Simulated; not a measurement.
# TiAl (100): what the settings of a slab run do

How much do vacuum, thickness, mesh, cutoff and the like matter for a slab of TiAl (100)? Settings are changed run by run, sound or not.

Method: DFT PBE, scalar-relativistic, plane waves, PAW.

1 further run of the same task is left out (for a known fault of the program).

## 1. The structure to begin with

It takes space group Pmm2 (No. 25, orthorhombic). The conventional cell has a = 2.822 Å, b = 4.077 Å, c = 24.877 Å, α = 90.00°, β = 90.00°, γ = 90.00°. Al (site symmetry mm2) is surrounded by 3 Al at 2.82 Å and 4 Ti at 2.85 Å. Ti (site symmetry mm2) has 3 Ti at 2.82 Å and 8 Al at 2.85 Å as nearest neighbours. Al (site symmetry mm2) has 4 Al at 2.82 Å and 8 Ti at 2.85 Å as nearest neighbours. Ti (site symmetry mm2) is surrounded by 4 Ti at 2.82 Å and 8 Al at 2.85 Å. Al (site symmetry mm2) is surrounded by 3 Al at 2.82 Å and 8 Ti at 2.85 Å. Ti (site symmetry mm2) is surrounded by 3 Ti at 2.82 Å and 4 Al at 2.85 Å.

Coordinates:

```cif
data_structure
_symmetry_space_group_name_H-M 'Pmm2'
_symmetry_Int_Tables_number 25
_cell_length_a 2.8221
_cell_length_b 4.0768
_cell_length_c 24.8773
_cell_angle_alpha 90.000
_cell_angle_beta 90.000
_cell_angle_gamma 90.000
_cell_volume 286.21
loop_
_atom_site_label
_atom_site_type_symbol
_atom_site_symmetry_multiplicity
_atom_site_Wyckoff_symbol
_atom_site_fract_x
_atom_site_fract_y
_atom_site_fract_z
_atom_site_occupancy
Al1 Al 1 d 0.50000 0.50000 0.30148 1
Ti1 Ti 1 a 0.00000 0.00000 0.35820 1
Al2 Al 1 d 0.50000 0.50000 0.41492 1
Ti2 Ti 1 a 0.00000 0.00000 0.47164 1
Al3 Al 1 d 0.50000 0.50000 0.52836 1
Ti3 Ti 1 a 0.00000 0.00000 0.58508 1
Al4 Al 1 d 0.50000 0.50000 0.64180 1
Ti4 Ti 1 a 0.00000 0.00000 0.69852 1
```

It is a (100) slab, 9.9 Å thick as cut, with 15 Å of vacuum; its outer planes are Ti (top) and Al (bottom), with the atoms at the bulk's places. The base run, made before with the input below, converged in 10 cycles: energy -12148.9658 eV, largest force 0.696 eV/Å, work function 3.31 eV (top face), 4.07 eV (bottom face), dipole along +c 0.048 e·Å per cell.

input.yaml

```yaml
crystal:
  lattice:
    - [2.8220914054, 0.0, 0.0]
    - [0.0, 4.076765125, 0.0]
    - [0.0, 0.0, 24.8773199189]
  atoms:
    - { symbol: Al, position: [0.5, 0.5, 0.3014794208] }
    - { symbol: Ti, position: [0.0, 0.0, 0.3581995863] }
    - { symbol: Al, position: [0.5, 0.5, 0.4149197518] }
    - { symbol: Ti, position: [0.0, 0.0, 0.4716399173] }
    - { symbol: Al, position: [0.5, 0.5, 0.5283600827] }
    - { symbol: Ti, position: [0.0, 0.0, 0.5850802482] }
    - { symbol: Al, position: [0.5, 0.5, 0.6418004137] }
    - { symbol: Ti, position: [0.0, 0.0, 0.6985205792] }
basis:
  ecutwfc: 420
kpoints:
  mp_grid: { grid: [12, 9, 1] }
hamiltonian:
  xc: pbe
scf:
  occupations: { method: gaussian, width: 0.1 }
output:
  forces: true
  stress: true
  eigenvalues: true
  write_density: true
  write_potential: true
  elf: true
  volumetric_format: npy
efield:
  axis: 3
  dipole_correction: true
  ramp_width: 0.04
```

## 2. Try: functional LDA

A dipole layer in the vacuum cancels the field that periodic copies would set up if the slab's two faces differ.

Changes to input.yaml since step 1:

```diff
@@ -19,3 +19,3 @@
 hamiltonian:
-  xc: pbe
+  xc: lda
 scf:
```

Run with:

```console
$ dft run input.yaml --threads 1 --pin off --max-ram 2560MiB --backend cpu --events-out ev --progress --plain --runs-dir out
```

Output (excerpt; [...] marks lines left out):

```text
Warning: RAYON_NUM_THREADS=1 ignored (pool sized by the plan → 1); use --threads N
[...]
Pseudopotentials: kind: paw
Pseudopotential: Al, paw, valence charge 3, recommended cutoff 420 eV (normal), Al.paw
Pseudopotential: Ti, paw, valence charge 12, recommended cutoff 420 eV (normal), Ti.paw
Functional definition: SPW92
[...]
Crystal: 8 atoms, lattice volume = 286.214 Å³
Basis set: ecut = 420 eV, 5631 PW (Γ)
Bands: 38, of which v1, the nominal top of the filled ones, is band 30 counted from 1 (29 counted from 0)
Symmetry: 4 space group operations
Space group: Pmm2 (ITA 25), of the structure as read, at distance tolerance 6.6e-5 Å
k-points: 35 of 108
[...]
SCF iter   1: F=—  HF=-11852.655078 eV  |F-HF|=—  |Δ(HF+E_count)|=         —  Δρ=1.01e-2  dr2=2.96e0  ethr=1.77e-3  p=0.055 e·Å  D=3.47e-2 V/Å  ΔV_dip=-0.86 eV  dr2_dipole=1.18e-1  V_vac-E_F(+/−)=3.71/4.57 eV  ⟨swp⟩=7.7  Hψ=6228  notcnv=0
[...]
SCF iter   9: F=-11852.584799 eV  HF=-11852.584799 eV  |F-HF|=1.82e-8  |Δ(HF+E_count)|=   7.48e-8  Δρ=2.83e-6  dr2=4.64e-8  ethr=1.67e-10  p=0.044 e·Å  D=2.77e-2 V/Å  ΔV_dip=-0.69 eV  dr2_dipole=5.37e-9  V_vac-E_F(+/−)=3.55/4.24 eV  ⟨swp⟩=19.7  Hψ=10964  notcnv=0
[...]
WARN: The output density's exchange-correlation potential varies sharply where the density is thin. Do not read a vacuum level from v_tot or v_xc, or from such a field of the output density. On a cell that repeats whose density bears no net charge and no dipole along the vacuum's axis use [...]
SCF converged after 9 iterations
Free energy (F): -11852.584799 eV
[...]
E sigma→0 (E₀):  -11852.563773 eV
Entropy (-TS):   -0.042051 eV (-5.256 meV/atom)
Fermi energy:    2.822522 eV
Dipole field:    D = 0.027814 V/Å  (p = 0.043994 e·Å, saw-weighted, corrected)
Work function:   Φ+ = 3.5476 eV   Φ− = 4.2396 eV
Levels:          The Fermi level and band energies are counted from a zero that moves with the ramp; work functions are not
[...]
--- Forces (eV/Å), atoms counted from 1 ---
  atom   1  Al     0.00000000     0.00000000     0.69784201
  atom   2  Ti     0.00000000     0.00000000    -0.13041366
  atom   3  Al     0.00000000     0.00000000    -0.14769516
  atom   4  Ti     0.00000000     0.00000000     0.18818860
  atom   5  Al     0.00000000     0.00000000     0.02022013
  atom   6  Ti     0.00000000     0.00000000     0.18795533
  atom   7  Al     0.00000000     0.00000000     0.32555146
  atom   8  Ti     0.00000000     0.00000000    -1.14170071
[...]
--- Stress (GPa, compression-positive) ---
       -4.126854       0.000000       0.000000
        0.000000      -4.905093       0.000000
        0.000000       0.000000      -3.853398
  P = ⅓ Tr σ = -4.2951 GPa (-42.951 kbar)
--- Band table (eV; the first three rows and the last of 35) ---
[...]
```

It took 82 s on 1 thread of Intel Xeon at 2.50GHz (Skylake/Cascade Lake), shared host; peak memory 0.59 GiB.

Read from this run: work function 3.55 eV (top face), 4.24 eV (bottom face); dipole along +c 0.044 e·Å per cell.

## 3. Changed: field of 0.6 V/Å along c

Changes to input.yaml since step 2:

```diff
@@ -19,5 +19,6 @@
 hamiltonian:
-  xc: lda
+  xc: pbe
 scf:
   occupations: { method: gaussian, width: 0.1 }
+  max_iter: 69
 output:
@@ -26,6 +27,2 @@
   eigenvalues: true
-  write_density: true
-  write_potential: true
-  elf: true
-  volumetric_format: npy
 efield:
@@ -34 +31,2 @@
   ramp_width: 0.04
+  amplitude: 0.6
```

Run with:

```console
$ dft run input.yaml --threads 1 --pin off --max-ram 2560MiB --backend cpu --events-out ev --progress --plain --runs-dir out
```

Output (excerpt; [...] marks lines left out):

```text
Warning: RAYON_NUM_THREADS=1 ignored (pool sized by the plan → 1); use --threads N
[...]
[... 3 set-up lines as earlier in the session ...]
Functional definition: PBE
[...]
Crystal: 8 atoms, lattice volume = 286.214 Å³
Basis set: ecut = 420 eV, 5631 PW (Γ), exchange–correlation on 40×60×360 points (8 copies of the dense FFT grid, shifted against one another)
Bands: 38, of which v1, the nominal top of the filled ones, is band 30 counted from 1 (29 counted from 0)
[... 2 set-up lines as earlier in the session ...]
k-points: 35 of 108
[...]
Work function:   not extracted (applied field tilts the vacuum); planar V_es + V_field profile in the machine report
Levels:          The Fermi level and band energies are counted from a zero that moves with the ramp; work functions are not
[...]
--- Forces (eV/Å), atoms counted from 1 ---
  atom   1  Al     0.00000000     0.00000000     0.41287214
  atom   2  Ti     0.00000000     0.00000000    -0.32132866
  atom   3  Al     0.00000000     0.00000000    -0.15753219
  atom   4  Ti     0.00000000     0.00000000     0.17510333
  atom   5  Al     0.00000000     0.00000000     0.01244338
  atom   6  Ti     0.00000000     0.00000000     0.19695799
  atom   7  Al     0.00000000     0.00000000     0.39280992
  atom   8  Ti     0.00000000     0.00000000    -0.71128645
[...]
--- Stress (GPa, compression-positive) ---
       -0.949252       0.000000       0.000000
        0.000000      -2.006544       0.000000
        0.000000       0.000000      -1.341624
  P = ⅓ Tr σ = -1.4325 GPa (-14.325 kbar)
--- Band table (eV; the first three rows and the last of 35) ---
[...]
```

Wall time 1.8 min (1 thread of Intel Xeon at 2.50GHz (Skylake/Cascade Lake), shared host); peak memory 0.61 GiB.

## 4. Try: cutoff 550 eV

Changes to input.yaml since step 3:

```diff
@@ -15,3 +15,3 @@
 basis:
-  ecutwfc: 420
+  ecutwfc: 550
 kpoints:
@@ -22,3 +22,2 @@
   occupations: { method: gaussian, width: 0.1 }
-  max_iter: 69
 output:
@@ -31,2 +30 @@
   ramp_width: 0.04
-  amplitude: 0.6
```

Run with:

```console
$ dft run input.yaml --threads 1 --pin off --max-ram 2560MiB --backend cpu --events-out ev --progress --plain --runs-dir out
```

Output (excerpt; [...] marks lines left out):

```text
Warning: RAYON_NUM_THREADS=1 ignored (pool sized by the plan → 1); use --threads N
[...]
[... 4 set-up lines as earlier in the session ...]
[...]
Crystal: 8 atoms, lattice volume = 286.214 Å³
Basis set: ecut = 550 eV, 8435 PW (Γ), exchange–correlation on 48×64×384 points (8 copies of the dense FFT grid, shifted against one another)
Bands: 38, of which v1, the nominal top of the filled ones, is band 30 counted from 1 (29 counted from 0)
[... 2 set-up lines as earlier in the session ...]
k-points: 35 of 108
[...]
Fermi energy:    3.053475 eV
Dipole field:    D = 0.030503 V/Å  (p = 0.048248 e·Å, saw-weighted, corrected)
Work function:   Φ+ = 3.3145 eV   Φ− = 4.0734 eV
Levels:          The Fermi level and band energies are counted from a zero that moves with the ramp; work functions are not
[...]
--- Forces (eV/Å), atoms counted from 1 ---
  atom   1  Al     0.00000000     0.00000000     0.40156343
  atom   2  Ti     0.00000000     0.00000000    -0.31221695
  atom   3  Al     0.00000000     0.00000000    -0.15610426
  atom   4  Ti     0.00000000     0.00000000     0.18452431
  atom   5  Al     0.00000000     0.00000000     0.01733855
  atom   6  Ti     0.00000000     0.00000000     0.19219272
  atom   7  Al     0.00000000     0.00000000     0.36925780
  atom   8  Ti     0.00000000     0.00000000    -0.69641160
[...]
--- Stress (GPa, compression-positive) ---
       -1.064639       0.000000       0.000000
        0.000000      -2.182116       0.000000
        0.000000       0.000000      -1.343370
  P = ⅓ Tr σ = -1.5300 GPa (-15.300 kbar)
--- Band table (eV; the first three rows and the last of 35) ---
[...]
```

Wall time 94 s (1 thread of Intel Xeon at 2.50GHz (Skylake/Cascade Lake), shared host); peak memory 0.77 GiB.

This gives work function 3.31 eV (top face), 4.07 eV (bottom face); dipole along +c 0.048 e·Å per cell.

## 5. Setting: vacuum of 7 Å

input.yaml

```yaml
crystal:
  lattice:
    - [2.8220914054, 0.0, 0.0]
    - [0.0, 4.076765125, 0.0]
    - [0.0, 0.0, 16.8773199189]
  atoms:
    - { symbol: Al, position: [0.5, 0.5, 0.2073788976] }
    - { symbol: Ti, position: [0.0, 0.0, 0.2909849269] }
    - { symbol: Al, position: [0.5, 0.5, 0.3745909561] }
    - { symbol: Ti, position: [0.0, 0.0, 0.4581969854] }
    - { symbol: Al, position: [0.5, 0.5, 0.5418030146] }
    - { symbol: Ti, position: [0.0, 0.0, 0.6254090439] }
    - { symbol: Al, position: [0.5, 0.5, 0.7090150731] }
    - { symbol: Ti, position: [0.0, 0.0, 0.7926211024] }
basis:
  ecutwfc: 420
kpoints:
  mp_grid: { grid: [12, 9, 1] }
hamiltonian:
  xc: pbe
scf:
  occupations: { method: gaussian, width: 0.1 }
output:
  forces: true
  stress: true
  eigenvalues: true
efield:
  axis: 3
  dipole_correction: true
  ramp_width: 0.04
```

Run with:

```console
$ dft run input.yaml --threads 1 --pin off --max-ram 2560MiB --backend cpu --events-out ev --progress --plain --runs-dir out
```

Output (excerpt; [...] marks lines left out):

```text
[...]
SCF converged after 10 iterations
Free energy (F): -12148.991767 eV
[...]
E sigma→0 (E₀):  -12148.970774 eV
Entropy (-TS):   -0.041986 eV (-5.248 meV/atom)
Fermi energy:    6.240849 eV
Dipole field:    D = 0.052379 V/Å  (p = 0.056206 e·Å, saw-weighted, corrected)
Work function:   Φ+ = 3.1102 eV (in doubt: plateau slope 9.4e-1 eV/Å)   Φ− = 4.0768 eV (in doubt: plateau slope 4.8e-1 eV/Å)
Levels:          The Fermi level and band energies are counted from a zero that moves with the ramp; work functions are not
Vacuum region:   at the solve's end the planar-averaged density reaches 6.06e-3 e/Å³ inside the ramp window [0.9207, 0.0793] (bound 1e-5 e/Å³)
[...]
--- Forces (eV/Å), atoms counted from 1 ---
  atom   1  Al     0.00000000     0.00000000     0.38629906
  atom   2  Ti     0.00000000     0.00000000    -0.31439440
  atom   3  Al     0.00000000     0.00000000    -0.15404611
  atom   4  Ti     0.00000000     0.00000000     0.18674637
  atom   5  Al     0.00000000     0.00000000     0.01754854
  atom   6  Ti     0.00000000     0.00000000     0.18940550
  atom   7  Al     0.00000000     0.00000000     0.36849415
  atom   8  Ti     0.00000000     0.00000000    -0.68761788
[...]
--- Stress (GPa, compression-positive) ---
       -1.585132       0.000000       0.000000
        0.000000      -3.251055       0.000000
        0.000000       0.000000      -1.963412
  P = ⅓ Tr σ = -2.2665 GPa (-22.665 kbar)
--- Band table (eV; the first three rows and the last of 35) ---
[...]
```

Wall time 47 s (1 thread of Intel Xeon at 2.50GHz (Skylake/Cascade Lake), shared host); peak memory 0.51 GiB.

From the log: work function 3.11 eV (top face), 4.08 eV (bottom face); dipole along +c 0.056 e·Å per cell. The log marks the vacuum level as in doubt, so these levels are not sound.

## 6. Changed: n_extra_bands = 0

input.yaml

```yaml
crystal:
  lattice:
    - [2.8220914054, 0.0, 0.0]
    - [0.0, 4.076765125, 0.0]
    - [0.0, 0.0, 24.8773199189]
  atoms:
    - { symbol: Al, position: [0.5, 0.5, 0.3014794208] }
    - { symbol: Ti, position: [0.0, 0.0, 0.3581995863] }
    - { symbol: Al, position: [0.5, 0.5, 0.4149197518] }
    - { symbol: Ti, position: [0.0, 0.0, 0.4716399173] }
    - { symbol: Al, position: [0.5, 0.5, 0.5283600827] }
    - { symbol: Ti, position: [0.0, 0.0, 0.5850802482] }
    - { symbol: Al, position: [0.5, 0.5, 0.6418004137] }
    - { symbol: Ti, position: [0.0, 0.0, 0.6985205792] }
basis:
  ecutwfc: 420
kpoints:
  mp_grid: { grid: [12, 9, 1] }
hamiltonian:
  xc: pbe
scf:
  occupations: { method: gaussian, width: 0.1 }
  n_extra_bands: 0
output:
  forces: true
  stress: true
  eigenvalues: true
efield:
  axis: 3
  dipole_correction: true
  ramp_width: 0.04
```

Run with:

```console
$ dft run input.yaml --threads 1 --pin off --max-ram 2560MiB --backend cpu --events-out ev --progress --plain --runs-dir out
```

Output:

```text
Error: inconsistent input (scf.n_extra_bands, scf.occupations.method): n_bands = 30 leaves no empty band above the 30 bands per channel that the deck's 60 electrons occupy, and the occupations search for the Fermi level (a smearing at a finite width, or tetrahedra): a level found among occupied bands alone can fill a metal as an insulator; raise scf.n_extra_bands until at least 31 bands are solved (omitted, it auto-derives to 38) (see scf.n_extra_bands in the input reference)
```

It took 0.19 s on 1 thread of Intel Xeon at 2.50GHz (Skylake/Cascade Lake), shared host; peak memory 0.082 GiB.

The program refused the input.

## 7. Changed: field of 0.1 V/Å along c

Changes to input.yaml since step 6:

```diff
@@ -22,3 +22,3 @@
   occupations: { method: gaussian, width: 0.1 }
-  n_extra_bands: 0
+  max_iter: 69
 output:
@@ -31 +31,2 @@
   ramp_width: 0.04
+  amplitude: 0.1
```

Run with:

```console
$ dft run input.yaml --threads 1 --pin off --max-ram 2560MiB --backend cpu --events-out ev --progress --plain --runs-dir out
```

Output (excerpt; [...] marks lines left out):

```text
[...]
SCF converged after 13 iterations
Free energy (F): -12148.996109 eV
[...]
E sigma→0 (E₀):  -12148.975448 eV
Entropy (-TS):   -0.041321 eV (-5.165 meV/atom)
Fermi energy:    3.076545 eV
Dipole field:    D = 0.086148 V/Å  (p = 0.136262 e·Å, saw-weighted, corrected)
Work function:   not extracted (applied field tilts the vacuum); planar V_es + V_field profile in the machine report
Levels:          The Fermi level and band energies are counted from a zero that moves with the ramp; work functions are not
[...]
--- Forces (eV/Å), atoms counted from 1 ---
  atom   1  Al     0.00000000     0.00000000     0.40490958
  atom   2  Ti     0.00000000     0.00000000    -0.31376206
  atom   3  Al     0.00000000     0.00000000    -0.15664541
  atom   4  Ti     0.00000000     0.00000000     0.18297347
  atom   5  Al     0.00000000     0.00000000     0.01671295
  atom   6  Ti     0.00000000     0.00000000     0.19467652
  atom   7  Al     0.00000000     0.00000000     0.37288285
  atom   8  Ti     0.00000000     0.00000000    -0.70159495
[...]
--- Stress (GPa, compression-positive) ---
       -1.053435       0.000000       0.000000
        0.000000      -2.160793       0.000000
        0.000000       0.000000      -1.352464
  P = ⅓ Tr σ = -1.5222 GPa (-15.222 kbar)
--- Band table (eV; the first three rows and the last of 35) ---
[...]
```

It took 1.7 min on 1 thread of Intel Xeon at 2.50GHz (Skylake/Cascade Lake), shared host; peak memory 0.61 GiB.

## 8. Changed: the slab 2 repeats of the bulk cell thicker

input.yaml

```yaml
crystal:
  lattice:
    - [2.8220914054, 0.0, 0.0]
    - [0.0, 4.076765125, 0.0]
    - [0.0, 0.0, 30.5215027298]
  atoms:
    - { symbol: Al, position: [0.5, 0.5, 0.245728399] }
    - { symbol: Ti, position: [0.0, 0.0, 0.2919595992] }
    - { symbol: Al, position: [0.5, 0.5, 0.3381907993] }
    - { symbol: Ti, position: [0.0, 0.0, 0.3844219995] }
    - { symbol: Al, position: [0.5, 0.5, 0.4306531997] }
    - { symbol: Ti, position: [0.0, 0.0, 0.4768843999] }
    - { symbol: Al, position: [0.5, 0.5, 0.5231156001] }
    - { symbol: Ti, position: [0.0, 0.0, 0.5693468003] }
    - { symbol: Al, position: [0.5, 0.5, 0.6155780005] }
    - { symbol: Ti, position: [0.0, 0.0, 0.6618092007] }
    - { symbol: Al, position: [0.5, 0.5, 0.7080404008] }
    - { symbol: Ti, position: [0.0, 0.0, 0.754271601] }
basis:
  ecutwfc: 420
kpoints:
  mp_grid: { grid: [12, 9, 1] }
hamiltonian:
  xc: pbe
scf:
  occupations: { method: gaussian, width: 0.1 }
output:
  forces: true
  stress: true
  eigenvalues: true
efield:
  axis: 3
  dipole_correction: true
  ramp_width: 0.04
```

Run with:

```console
$ dft run input.yaml --threads 1 --pin off --max-ram 2560MiB --backend cpu --events-out ev --progress --plain --runs-dir out
```

Output (excerpt; [...] marks lines left out):

```text
Warning: RAYON_NUM_THREADS=1 ignored (pool sized by the plan → 1); use --threads N
[...]
[... 4 set-up lines as earlier in the session ...]
[...]
Crystal: 12 atoms, lattice volume = 351.150 Å³
Basis set: ecut = 420 eV, 6911 PW (Γ), exchange–correlation on 40×60×432 points (8 copies of the dense FFT grid, shifted against one another)
Bands: 57, of which v1, the nominal top of the filled ones, is band 45 counted from 1 (44 counted from 0)
[... 1 set-up line as earlier in the session ...]
Space group: Pmm2 (ITA 25), of the structure as read, at distance tolerance 7.1e-5 Å
k-points: 35 of 108
[...]
Fermi energy:    4.518034 eV
Dipole field:    D = 0.025169 V/Å  (p = 0.048843 e·Å, saw-weighted, corrected)
Work function:   Φ+ = 3.3013 eV   Φ− = 4.0696 eV
Levels:          The Fermi level and band energies are counted from a zero that moves with the ramp; work functions are not
[...]
--- Forces (eV/Å), atoms counted from 1 ---
  atom   1  Al     0.00000000     0.00000000     0.41572910
  atom   2  Ti     0.00000000     0.00000000    -0.34321506
  atom   3  Al     0.00000000     0.00000000    -0.14715334
  atom   4  Ti     0.00000000     0.00000000     0.11991165
  atom   5  Al     0.00000000     0.00000000     0.02721088
  atom   6  Ti     0.00000000     0.00000000    -0.02948370
  atom   7  Al     0.00000000     0.00000000    -0.02899372
  atom   8  Ti     0.00000000     0.00000000     0.01074815
[...]
--- Stress (GPa, compression-positive) ---
       -0.812124       0.000000       0.000000
        0.000000      -1.848978       0.000000
        0.000000       0.000000      -1.042803
  P = ⅓ Tr σ = -1.2346 GPa (-12.346 kbar)
--- Band table (eV; the first three rows and the last of 35) ---
[...]
```

Run time: 2.2 min. Hardware: 1 thread of Intel Xeon at 2.50GHz (Skylake/Cascade Lake), shared host; peak memory 0.81 GiB.

Read from this run: work function 3.30 eV (top face), 4.07 eV (bottom face); dipole along +c 0.049 e·Å per cell.

(Part 1 of 2 ends here.)
